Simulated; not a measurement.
**TaO5: a series of runs**

Aim: follow a series of runs on TaO5 and read the state that each reaches.

Method: DFT PBE, scalar-relativistic, plane waves, PAW.

**1. The system as given**

The structure is cubic, space group F-43m (No. 216). Conventional cell: a = 6.341 Å, b = 6.341 Å, c = 6.341 Å, α = 90.00°, β = 90.00°, γ = 90.00°. Ta (site symmetry -43m) has 16 O at 2.63 to 2.75 Å as nearest neighbours. Around O (site symmetry 3m) lie 9 O at 2.22 to 2.63 Å and 3 Ta at 2.63 Å. Around O (site symmetry -43m) lie 12 O at 2.63 Å and 4 Ta at 2.75 Å.

As a file:

```
Ta O
1.0
     0.00000    3.17035    3.17035
     3.17035    0.00000    3.17035
     3.17035    3.17035    0.00000
Ta O
1 5
Direct
  0.50000 0.50000 0.50000
  0.37197 0.87601 0.87601
  0.87601 0.87601 0.87601
  0.25000 0.25000 0.25000
  0.87601 0.87601 0.37197
  0.87601 0.37197 0.87601
```

**2. Species swapped into the HfNi5 type (F-43m, No. 216)**

Contents of input.yaml:

```yaml
crystal:
  lattice:
    - [0.0, 3.17035148, 3.17035148]
    - [3.17035148, 0.0, 3.17035148]
    - [3.17035148, 3.17035148, 0.0]
  atoms:
    - { symbol: Ta, position: [0.5, 0.5, 0.5], spin: 1.0 }
    - { symbol: O, position: [0.37197143, 0.87600952, 0.87600952] }
    - { symbol: O, position: [0.87600952, 0.87600952, 0.87600952] }
    - { symbol: O, position: [0.25, 0.25, 0.25] }
    - { symbol: O, position: [0.87600952, 0.87600952, 0.37197143] }
    - { symbol: O, position: [0.87600952, 0.37197143, 0.87600952] }
basis:
  ecutwfc: 420
kpoints:
  mp_grid: { grid: [6, 6, 6] }
hamiltonian:
  xc: pbe
scf:
  occupations: { method: gaussian, width: 0.1 }
  lower_state_search: "off"
output:
  forces: true
  stress: true
  eigenvalues: true
  populations: true
magnetization:
  spin_polarized: true
```

On the command line:

```console
$ dft run input.yaml --threads 1 --pin off --max-ram 2560MiB --backend cpu --events-out ev --progress --plain --runs-dir out
```

Output, shortened:

```text
Warning: RAYON_NUM_THREADS=1 ignored (pool sized by the plan → 1); use --threads N
[...]
Pseudopotentials: kind: paw
Pseudopotential: Ta, paw, valence charge 13, recommended cutoff 420 eV (normal), Ta.paw
Pseudopotential: O, paw, valence charge 6, recommended cutoff 420 eV (normal), O.paw
Functional definition: PBE
[...]
Crystal: 6 atoms, lattice volume = 63.731 Å³
Basis set: ecut = 420 eV, 1243 PW (Γ), exchange–correlation on 60×60×60 points (8 copies of the dense FFT grid, shifted against one another)
Bands: 28, of which v1, the nominal top of the filled ones, is band 22 counted from 1 (21 counted from 0)
Symmetry: 24 space group operations
Space group: F-43m (ITA 216), of the structure as read, at distance tolerance 4.0e-5 Å
Magnetic group: BNS 216.74 (UNI 1576), of the structure as read, at distance tolerance 4.0e-5 Å
k-points: 16 of 216 (time reversal used)
[...]
Starting moments: Σ|m| = 1 μB on 1 of 6 sites
[...]
SCF iter   1: F=—  HF=-12753.958011 eV  |F-HF|=—  |Δ(HF+E_count)|=         —  Δρ=6.11e-2 (↑6.11e-2 ↓5.97e-2)  dr2=7.47e0  dr2_m=3.00e-1  M=0.063 μB ∫|m|=0.280 μB  β_m=0.30  ethr=3.10e-3  ⟨swp⟩=5.0  Hψ=3216  notcnv=0
[...]
spin=Collinear: Kerker preconditioning applied to the charge; magnetization (m = ρ↑ − ρ↓) channel mixes plain (no charge-response kernel on spin).
[...]
spin-set hold released at iteration 7 (site moments contracting): the magnetisation degrees of freedom join the quasi-Newton model from the next iteration; the mixer history was flushed
[...]
WARN: the starting moments were not kept: the SCF closed with an absolute magnetisation of 1.0e-4 μB, where they sum to 1 μB in size (1 site). That is at most 0.1 of that sum. Measured as dr2_m measures the in/out step, that magnetisation stands 2.6e-9 eV from none, at or under the [...]
SCF converged after 28 iterations
Magnetization: -0.0000 μB (21.5000 up, 21.5000 down)
Absolute magnetization: 0.0001 μB (∫|ρ↑−ρ↓|, with the PAW one-centre terms)
Spin contamination: 0.0000 ħ² per cell (⟨S²⟩ above its minimum at these occupations)
Per-site moments (μB) at R_I (Å): [(-7.391350397563195e-7, 1.0851510583672286), (-1.666432933862507e-5, 0.917264714617606), (-1.6664329338714857e-5, 0.917264714617606), (2.720767675926323e-5, 1.083558822980736), (-1.666432933863318e-5, 0.917264714617606), (-1.6664329338756013e-5, [...]
Free energy (F): -12752.821761 eV
[...]
E sigma→0 (E₀):  -12752.802764 eV
Entropy (-TS):   -0.037995 eV (-6.332 meV/atom)
Fermi energy:    8.215319 eV
[...]
--- Forces (eV/Å), atoms counted from 1 ---
  atom   1  Ta    -0.00000000     0.00000000    -0.00000000
  atom   2  O     -0.40892265     0.40892265     0.40892265
  atom   3  O     -0.40892265    -0.40892265    -0.40892265
  atom   4  O     -0.00000000     0.00000000     0.00000000
  atom   5  O      0.40892265     0.40892265    -0.40892265
  atom   6  O      0.40892265    -0.40892265     0.40892265
[...]
--- Stress (GPa, compression-positive) ---
      -35.653040       0.000000       0.000000
        0.000000     -35.653040      -0.000000
        0.000000      -0.000000     -35.653040
  P = ⅓ Tr σ = -35.6530 GPa (-356.530 kbar)
--- Band table (eV; the first three rows and the last of 32) ---
[... band rows left out ...]
[...]
--- Löwdin populations: 6 sites ---
  site symbol       q [e]    m [muB]
     0     Ta     11.2341    -0.0000
     1      O      6.2744    -0.0000
     2      O      6.2744    -0.0000
     3      O      6.5159     0.0000
     4      O      6.2744    -0.0000
     5      O      6.2744    -0.0000
  spilling = 0.003546 (of n_electrons = 43.000000)
```

Caution: the run may have ended on a state that is not the lowest.

It took 8.8 s on 1 thread of Intel Xeon 6975P-C (Granite Rapids), shared host; peak memory 0.38 GiB.

**3. Species swapped into the HfNi5 type (F-43m, No. 216)**

Contents of input.yaml:

```yaml
crystal:
  lattice:
    - [0.0, 2.907589866, 2.907589866]
    - [2.907589866, 0.0, 2.907589866]
    - [2.907589866, 2.907589866, 0.0]
  atoms:
    - { symbol: Ta, position: [0.5, 0.5, 0.5], spin: 1.0 }
    - { symbol: O, position: [0.1263519886, 0.1263519886, 0.6209440341] }
    - { symbol: O, position: [0.1263519886, 0.6209440341, 0.1263519886] }
    - { symbol: O, position: [0.75, 0.75, 0.75] }
    - { symbol: O, position: [0.1263519886, 0.1263519886, 0.1263519886] }
    - { symbol: O, position: [0.6209440341, 0.1263519886, 0.1263519886] }
basis:
  ecutwfc: 420
kpoints:
  mp_grid: { grid: [6, 6, 6] }
hamiltonian:
  xc: pbe
scf:
  occupations: { method: gaussian, width: 0.1 }
  lower_state_search: "off"
output:
  forces: true
  stress: true
  eigenvalues: true
  populations: true
magnetization:
  spin_polarized: true
```

On the command line:

```console
$ dft run input.yaml --threads 1 --pin off --max-ram 2560MiB --backend cpu --events-out ev --progress --plain --runs-dir out
```

Output, shortened:

```text
Warning: RAYON_NUM_THREADS=1 ignored (pool sized by the plan → 1); use --threads N
[...]
Pseudopotentials: kind: paw
Pseudopotential: Ta, paw, valence charge 13, recommended cutoff 420 eV (normal), Ta.paw
Pseudopotential: O, paw, valence charge 6, recommended cutoff 420 eV (normal), O.paw
Functional definition: PBE
[...]
Crystal: 6 atoms, lattice volume = 49.162 Å³
Basis set: ecut = 420 eV, 941 PW (Γ), exchange–correlation on 60×60×60 points (8 copies of the dense FFT grid, shifted against one another)
Bands: 28, of which v1, the nominal top of the filled ones, is band 22 counted from 1 (21 counted from 0)
Symmetry: 24 space group operations
Space group: F-43m (ITA 216), of the structure as read, at distance tolerance 3.7e-5 Å
Magnetic group: BNS 216.74 (UNI 1576), of the structure as read, at distance tolerance 3.7e-5 Å
k-points: 16 of 216 (time reversal used)
[...]
Starting moments: Σ|m| = 1 μB on 1 of 6 sites
[...]
WARN: the starting moments were not kept: the SCF closed with an absolute magnetisation of 1.9e-5 μB, where they sum to 1 μB in size (1 site). That is at most 0.1 of that sum. Measured as dr2_m measures the in/out step, that magnetisation stands 1.2e-10 eV from none, at or under the [...]
Free energy (F): -12754.932097 eV
[...]
E sigma→0 (E₀):  -12754.916189 eV
Entropy (-TS):   -0.031814 eV (-5.302 meV/atom)
Fermi energy:    12.746303 eV
[...]
--- Forces (eV/Å), atoms counted from 1 ---
  atom   1  Ta     0.00000000     0.00000000    -0.00000000
  atom   2  O     -0.00249775    -0.00249775     0.00249775
  atom   3  O     -0.00249775     0.00249775    -0.00249775
  atom   4  O      0.00000000    -0.00000000    -0.00000000
  atom   5  O      0.00249775     0.00249775     0.00249775
  atom   6  O      0.00249775    -0.00249775    -0.00249775
[...]
--- Stress (GPa, compression-positive) ---
        0.009494       0.000000       0.000000
        0.000000       0.009494      -0.000000
        0.000000      -0.000000       0.009494
  P = ⅓ Tr σ = 0.0095 GPa (0.095 kbar)
--- Band table (eV; the first three rows and the last of 32) ---
[... band rows left out ...]
[...]
--- Löwdin populations: 6 sites ---
  site symbol       q [e]    m [muB]
     0     Ta     11.2650    -0.0000
     1      O      6.2491     0.0000
     2      O      6.2491     0.0000
     3      O      6.5720     0.0000
     4      O      6.2491     0.0000
     5      O      6.2491     0.0000
  spilling = 0.003876 (of n_electrons = 43.000000)
```

Caution: the run may have ended on a state that is not the lowest.

It took 4.8 s on 1 thread of Intel Xeon 6975P-C (Granite Rapids), shared host; peak memory 0.35 GiB.

**4. The runs at a glance**

| step | level | volume (Å³/atom) | pressure (GPa) | gap on the mesh (eV) | largest spin moment (μB) | time |
| --- | --- | --- | --- | --- | --- | --- |
| 2 | PBE, scalar-relativistic | 10.622 | -35.7 | metal | 0.00 | 8.8 s |
| 3 | PBE, scalar-relativistic | 8.194 | 0.0 | metal | 0.00 | 4.8 s |

Each row holds for the state that its run reached, which need not be the ground state, so the rows aren't joined into a trend here.
